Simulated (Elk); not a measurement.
# HfTaN2 (R-3m) in Elk: reference runs

How does HfTaN2 come out in PBEsol? The cell is run as given.

Program: Elk 11.2.3 (patched build). These are calculated values, not measurements. Logs are shortened: lines on timing, memory, paths and dates and some standing lists are left out, and cuts for length are marked.

**1. The crystal as given**

The structure is trigonal, space group R-3m (No. 166). The conventional cell has a = 3.173 Å, b = 3.173 Å, c = 15.403 Å, α = 90.00°, β = 90.00°, γ = 120.00°. Ta (site symmetry -3m) is surrounded by 6 N at 2.24 Å. Hf (site symmetry -3m) is surrounded by 6 N at 2.23 Å. N (site symmetry 3m) is surrounded by 3 Hf at 2.23 Å and 3 Ta at 2.24 Å.

The cell comes from a database or a generator and needn't be the stable form of this composition.

**2. Single point, PBEsol**

elk.in

```
tasks
  0
  33
  43
  53

xctype
  22

rgkmax
  10.0

gmaxvr
  20.0

lmaxapw
  10

lmaxo
  10

nrmtscf
  1.5

nxlo
  2

lorbcnd
  .true.

nempty
  8

epspot
  1e-06

epsengy
  1e-05

maxscl
  120

stype
  3

swidth
  0.001837466

tforce
  .true.

plot3d
  0 0 0
  1 0 0
  0 1 0
  0 0 1
  28 28 28

tshift
  .false.

sppath
  './'

avec
  2.99770276198 1.73072449669 9.70258918811
  -2.99770276198 1.73072449669 9.70258918811
  0.00000000000 -3.46144899319 9.70258918811

atoms
  3
  'Ta.in'
  1
  0.5000000000 0.5000000000 0.5000000000   0.000 0.000 0.000
  'Hf.in'
  1
  0.0000000000 0.0000000000 0.0000000000   0.000 0.000 0.000
  'N.in'
  2
  0.7497020000 0.7497020000 0.7497020000   0.000 0.000 0.000
  0.2502980000 0.2502980000 0.2502980000   0.000 0.000 0.000

ngridk
  10 10 10
```

Ta.in

```
 'Ta'                                       : spsymb
 'tantalum'                                 : spname
  -73.0000                                  : spzn
   329847.8435                              : spmass
  0.234082E-06    2.4000    44.8877    700    : rminsp, rmt, rmaxsp, nrmt
  21                                        : nstsp
   1   0   1   2.00000  T                   : nsp, lsp, ksp, occsp, spcore
   2   0   1   2.00000  T
   2   1   1   2.00000  T
   2   1   2   4.00000  T
   3   0   1   2.00000  T
   3   1   1   2.00000  T
   3   1   2   4.00000  T
   3   2   2   4.00000  T
   3   2   3   6.00000  T
   4   0   1   2.00000  T
   4   1   1   2.00000  T
   4   1   2   4.00000  T
   4   2   2   4.00000  T
   4   2   3   6.00000  T
   4   3   3   6.00000  F
   4   3   4   8.00000  F
   5   0   1   2.00000  F
   5   1   1   2.00000  F
   5   1   2   4.00000  F
   5   2   2   3.00000  F
   6   0   1   2.00000  F
   1                                        : apword
    0.1500   0  F                           : apwe0, apwdm, apwve
   0                                        : nlx
   7                                        : nlorb
   0   2                                    : lorbl, lorbord
    0.1500   0  F                           : lorbe0, lorbdm, lorbve
    0.1500   1  F
   1   2                                    : lorbl, lorbord
    0.1500   0  F                           : lorbe0, lorbdm, lorbve
    0.1500   1  F
   2   2                                    : lorbl, lorbord
    0.1500   0  F                           : lorbe0, lorbdm, lorbve
    0.1500   1  F
   3   2                                    : lorbl, lorbord
    0.1500   0  F                           : lorbe0, lorbdm, lorbve
    0.1500   1  F
   3   2                                    : lorbl, lorbord
    0.1500   0  F                           : lorbe0, lorbdm, lorbve
   -0.8655   0  T
   0   2                                    : lorbl, lorbord
    0.1500   0  F                           : lorbe0, lorbdm, lorbve
   -2.6690   0  T
   1   2                                    : lorbl, lorbord
    0.1500   0  F                           : lorbe0, lorbdm, lorbve
   -1.3498   0  T
```

Hf.in

```
 'Hf'                                       : spsymb
 'hafnium'                                  : spname
  -72.0000                                  : spzn
   325367.3659                              : spmass
  0.235702E-06    2.4000    52.7922    700    : rminsp, rmt, rmaxsp, nrmt
  21                                        : nstsp
   1   0   1   2.00000  T                   : nsp, lsp, ksp, occsp, spcore
   2   0   1   2.00000  T
   2   1   1   2.00000  T
   2   1   2   4.00000  T
   3   0   1   2.00000  T
   3   1   1   2.00000  T
   3   1   2   4.00000  T
   3   2   2   4.00000  T
   3   2   3   6.00000  T
   4   0   1   2.00000  T
   4   1   1   2.00000  T
   4   1   2   4.00000  T
   4   2   2   4.00000  T
   4   2   3   6.00000  T
   4   3   3   6.00000  F
   4   3   4   8.00000  F
   5   0   1   2.00000  F
   5   1   1   2.00000  F
   5   1   2   4.00000  F
   5   2   2   2.00000  F
   6   0   1   2.00000  F
   1                                        : apword
    0.1500   0  F                           : apwe0, apwdm, apwve
   0                                        : nlx
   7                                        : nlorb
   0   2                                    : lorbl, lorbord
    0.1500   0  F                           : lorbe0, lorbdm, lorbve
    0.1500   1  F
   1   2                                    : lorbl, lorbord
    0.1500   0  F                           : lorbe0, lorbdm, lorbve
    0.1500   1  F
   2   2                                    : lorbl, lorbord
    0.1500   0  F                           : lorbe0, lorbdm, lorbve
    0.1500   1  F
   3   2                                    : lorbl, lorbord
    0.1500   0  F                           : lorbe0, lorbdm, lorbve
    0.1500   1  F
   3   2                                    : lorbl, lorbord
    0.1500   0  F                           : lorbe0, lorbdm, lorbve
   -0.5852   0  T
   0   2                                    : lorbl, lorbord
    0.1500   0  F                           : lorbe0, lorbdm, lorbve
   -2.4529   0  T
   1   2                                    : lorbl, lorbord
    0.1500   0  F                           : lorbe0, lorbdm, lorbve
   -1.2221   0  T
```

N.in

```
 'N'                                        : spsymb
 'nitrogen'                                 : spname
  -7.00000                                  : spzn
   25532.65216                              : spmass
  0.755929E-06    1.5400    34.9411    300    : rminsp, rmt, rmaxsp, nrmt
   4                                        : nstsp
   1   0   1   2.00000  T                   : nsp, lsp, ksp, occsp, spcore
   2   0   1   2.00000  F
   2   1   1   1.00000  F
   2   1   2   2.00000  F
   1                                        : apword
    0.1500   0  F                           : apwe0, apwdm, apwve
   0                                        : nlx
   3                                        : nlorb
   0   2                                    : lorbl, lorbord
    0.1500   0  F                           : lorbe0, lorbdm, lorbve
    0.1500   1  F
   1   2                                    : lorbl, lorbord
    0.1500   0  F                           : lorbe0, lorbdm, lorbve
    0.1500   1  F
   0   2                                    : lorbl, lorbord
    0.1500   0  F                           : lorbe0, lorbdm, lorbve
   -0.6770   0  T
```

Potentials or basis: APW+lo converged.

Command:

```sh
$ OMP_NUM_THREADS=4 elk
```

INFO.OUT:

```text
┌─────────────────────────┐
│ Elk code version 11.2.3 │
└─────────────────────────┘

All units are atomic (Hartree, Bohr, etc.)

┌─────────────────────────────────────────────────┐
│ Ground-state run starting from atomic densities │
└─────────────────────────────────────────────────┘

Lattice vectors :
   2.997702762       1.730724497       9.702589188
  -2.997702762       1.730724497       9.702589188
   0.000000000      -3.461448993       9.702589188

Reciprocal lattice vectors :
   1.048000053      0.6050631127      0.2158594022
  -1.048000053      0.6050631127      0.2158594022
  0.1371941827E-16  -1.210126225      0.2158594023

Unit cell volume      :    302.0336999
Brillouin zone volume :   0.8212666784

Muffin-tin inner radius fraction :   0.1000000000E-01

Nuclei treated as point charges

Species : 1 (Ta)
 parameters loaded from : Ta.in
 name : tantalum
 nuclear charge    :   -73.00000000
 electronic charge :    73.00000000
 atomic mass :    329847.8435
 muffin-tin radius :    2.400000000
 number of radial points in muffin-tin :   1049
 inner part over the whole radius :   0.9943368220E-02
 number on inner part of muffin-tin    :    757
 approximate nuclear radius :   0.1005189763E-03
 number of mesh points to nuclear radius :    411
 atomic positions (lattice), magnetic fields (Cartesian) :
  1 :   0.50000000  0.50000000  0.50000000    0.00000000  0.00000000  0.00000000

Species : 2 (Hf)
 parameters loaded from : Hf.in
 name : hafnium
 nuclear charge    :   -72.00000000
 electronic charge :    72.00000000
 atomic mass :    325367.3659
 muffin-tin radius :    2.400000000
 number of radial points in muffin-tin :   1049
 inner part over the whole radius :   0.9962494079E-02
 number on inner part of muffin-tin    :    757
 approximate nuclear radius :   0.1000320365E-03
 number of mesh points to nuclear radius :    410
 atomic positions (lattice), magnetic fields (Cartesian) :
  1 :   0.00000000  0.00000000  0.00000000    0.00000000  0.00000000  0.00000000

Species : 3 (N)
 parameters loaded from : N.in
 name : nitrogen
 nuclear charge    :   -7.000000000
 electronic charge :    7.000000000
 atomic mass :    25532.65216
 muffin-tin radius :    1.540000000
 number of radial points in muffin-tin :    449
 inner part over the whole radius :   0.9724612607E-02
 number on inner part of muffin-tin    :    310
 approximate nuclear radius :   0.4939692610E-04
 number of mesh points to nuclear radius :    139
 atomic positions (lattice), magnetic fields (Cartesian) :
  1 :  -0.25029800 -0.25029800 -0.25029800    0.00000000  0.00000000  0.00000000
  2 :   0.25029800  0.25029800  0.25029800    0.00000000  0.00000000  0.00000000

Total number of atoms per unit cell :    4
Total muffin-tin volume :    146.4088069
 ratio of muffin-tin to unit cell volume :   0.4847432819

Spin treatment :
 spin-unpolarised

Number of Bravais lattice symmetries :   12
Number of crystal symmetries         :   12
[... 98 lines left out ...]
  species : 3 (N)
   atom 1                    :    6.391460193     (  0.2078818611E-05)
   atom 2                    :    6.391460193     (  0.2078818611E-05)
 total in muffin-tins        :    152.0319763
 total calculated charge     :    159.0000032
 total charge                :    159.0000000
 error                       :   0.3191030146E-05

┌─────────────────┐
│ Loop number : 2 │
└─────────────────┘

Energies :
 Fermi                       :     0.39013284635046
 sum of occupied eigenvalues :     -18831.748968622
 electron kinetic            :      34513.701323838
 core electron kinetic       :      33375.242463789
 Coulomb                     :     -64708.247535815
 Coulomb potential           :     -52524.818257695
 nuclear-nuclear             :     -3008.3066267909
 electron-nuclear            :     -70928.020366747
 Madelung                    :     -38445.838406967
 xc potential                :     -820.63203476475
 exchange                    :     -621.13276937100
 correlation                 :     -10.385216233419
 electron entropic           :    -0.38390741103572E-03
 total energy                :     -30826.064581488
[... 11 lines left out ...]
 valence                     :    63.00000000
 interstitial                :    6.978152791
 muffin-tins (core leakage)
  species : 1 (Ta)
   atom 1                    :    69.92714519     (  0.3297155260E-05)
  species : 2 (Hf)
   atom 1                    :    69.34617144     (  0.6724960194E-05)
  species : 3 (N)
   atom 1                    :    6.374265292     (  0.2082853284E-05)
   atom 2                    :    6.374265292     (  0.2082853284E-05)
 total in muffin-tins        :    152.0218472
 total calculated charge     :    159.0000031
 total charge                :    159.0000000
 error                       :   0.3124960955E-05

RMS change in Kohn-Sham potential (target) :    1.028467275     (  0.1000000000E-05)
Absolute change in total energy (target)   :   0.5503997226     (  0.1000000000E-04)

[... 16 loops left out; their totals and residuals stand in TOTENERGY.OUT and RMSDVS.OUT ...]

┌──────────────────┐
│ Loop number : 19 │
└──────────────────┘

Energies :
 Fermi                       :     0.59093319922869
 sum of occupied eigenvalues :     -18809.947811834
 electron kinetic            :      34526.342857953
 core electron kinetic       :      33376.630259992
 Coulomb                     :     -64718.676787382
 Coulomb potential           :     -52504.506941303
 nuclear-nuclear             :     -3008.3066267909
 electron-nuclear            :     -70968.718200989
 Madelung                    :     -38466.423316731
 xc potential                :     -831.78372848408
 exchange                    :     -621.35340829614
 correlation                 :     -10.410517823456
 electron entropic           :    -0.45772522678525E-03
 total energy                :     -30824.098313274
[... 11 lines left out ...]
 valence                     :    63.00000000
 interstitial                :    7.225951115
 muffin-tins (core leakage)
  species : 1 (Ta)
   atom 1                    :    70.57040830     (  0.3049637705E-05)
  species : 2 (Hf)
   atom 1                    :    69.63808400     (  0.6304828510E-05)
  species : 3 (N)
   atom 1                    :    5.782778290     (  0.2128555781E-05)
   atom 2                    :    5.782778290     (  0.2128555781E-05)
 total in muffin-tins        :    151.7740489
 total calculated charge     :    159.0000008
 total charge                :    159.0000000
 error                       :   0.7567860223E-06

RMS change in Kohn-Sham potential (target) :   0.1312180722E-07 (  0.1000000000E-05)
Absolute change in total energy (target)   :   0.6035515980E-05 (  0.1000000000E-04)

Convergence targets achieved

┌──────────────────┐
│ Loop number : 20 │
└──────────────────┘

Energies :
 Fermi                       :     0.59093320237493
 sum of occupied eigenvalues :     -18809.947811478
 electron kinetic            :      34526.342857552
 core electron kinetic       :      33376.630259894
 Coulomb                     :     -64718.676786827
 Coulomb potential           :     -52504.506941442
 nuclear-nuclear             :     -3008.3066267909
 electron-nuclear            :     -70968.718199743
 Madelung                    :     -38466.423316106
 xc potential                :     -831.78372758768
 exchange                    :     -621.35340828206
 correlation                 :     -10.410517823116
 electron entropic           :    -0.45772521774401E-03
 total energy                :     -30824.098313106
[... 11 lines left out ...]
 valence                     :    63.00000000
 interstitial                :    7.225951113
 muffin-tins (core leakage)
  species : 1 (Ta)
   atom 1                    :    70.57040826     (  0.3049637129E-05)
  species : 2 (Hf)
   atom 1                    :    69.63808403     (  0.6304824574E-05)
  species : 3 (N)
   atom 1                    :    5.782778299     (  0.2128554729E-05)
   atom 2                    :    5.782778299     (  0.2128554729E-05)
 total in muffin-tins        :    151.7740489
 total calculated charge     :    159.0000008
 total charge                :    159.0000000
 error                       :   0.7567922182E-06

┌──────────────────────────────┐
│ Self-consistent loop stopped │
└──────────────────────────────┘

Wrote STATE.OUT

Warning : forces can be off the total's slope at a low rgkmax or by a GGA

Forces :
 species :    1 (Ta)
  atom :    1
   Hellmann-Feynman          :     0.00000000   -0.00000000    0.00000000
   IBS                       :    -0.00000000    0.00000000   -0.00000000
   total force               :    -0.00000000    0.00000000    0.00000000
   total magnitude           :     0.00000000
 species :    2 (Hf)
  atom :    1
   Hellmann-Feynman          :     0.00000000    0.00000000   -0.00000000
   IBS                       :    -0.00000000    0.00000000    0.00000000
   total force               :    -0.00000000    0.00000000   -0.00000000
   total magnitude           :     0.00000000
 species :    3 (N)
  atom :    1
   Hellmann-Feynman          :    -0.00000000   -0.00000000   -0.02877889
   IBS                       :     0.00000000    0.00000000    0.03374688
   total force               :     0.00000000    0.00000000    0.00496799
   total magnitude           :     0.00496799
  atom :    2
   Hellmann-Feynman          :     0.00000000    0.00000000    0.02877889
   IBS                       :    -0.00000000   -0.00000000   -0.03374688
   total force               :    -0.00000000   -0.00000000   -0.00496799
   total magnitude           :     0.00496799
```

Wall time 19 min (4 threads of Arm Neoverse N1, shared host); peak memory 0.82 GiB.

Results:

- Free energy: -838766.4449 eV
- Largest force: 0.255 eV/Å
- Band gap on the k mesh: none (metal or under the smearing width)
- Density of states at the Fermi level: 1.57 states/eV per cell

Forces on the atoms (eV/Å):
```
Ta   0.000  0.000  0.000
Hf   0.000  0.000  0.000
N    0.000  0.000  0.255
N    0.000  0.000 -0.255
```

Levels at points of the mesh, in eV from the Fermi level:
```tsv
k point	band 28	band 29	band 30	band 31	band 32	band 33	band 34	band 35
(0.00, 0.00, 0.00)	-3.27	-3.27	-3.22	-1.32	-1.32	-1.16	0.97	0.97
(0.50, 0.00, 0.00)	-6.16	-5.67	-5.56	-1.61	-0.82	2.58	2.63	3.85
(0.50, 0.50, 0.00)	-5.93	-4.57	-4.04	-3.99	2.36	2.36	2.93	3.01
(0.50, 0.50, 0.50)	-5.67	-5.44	-5.44	-0.46	-0.13	-0.13	0.36	1.14
```

Caveat: forces at this basis size can be off by some per cent.
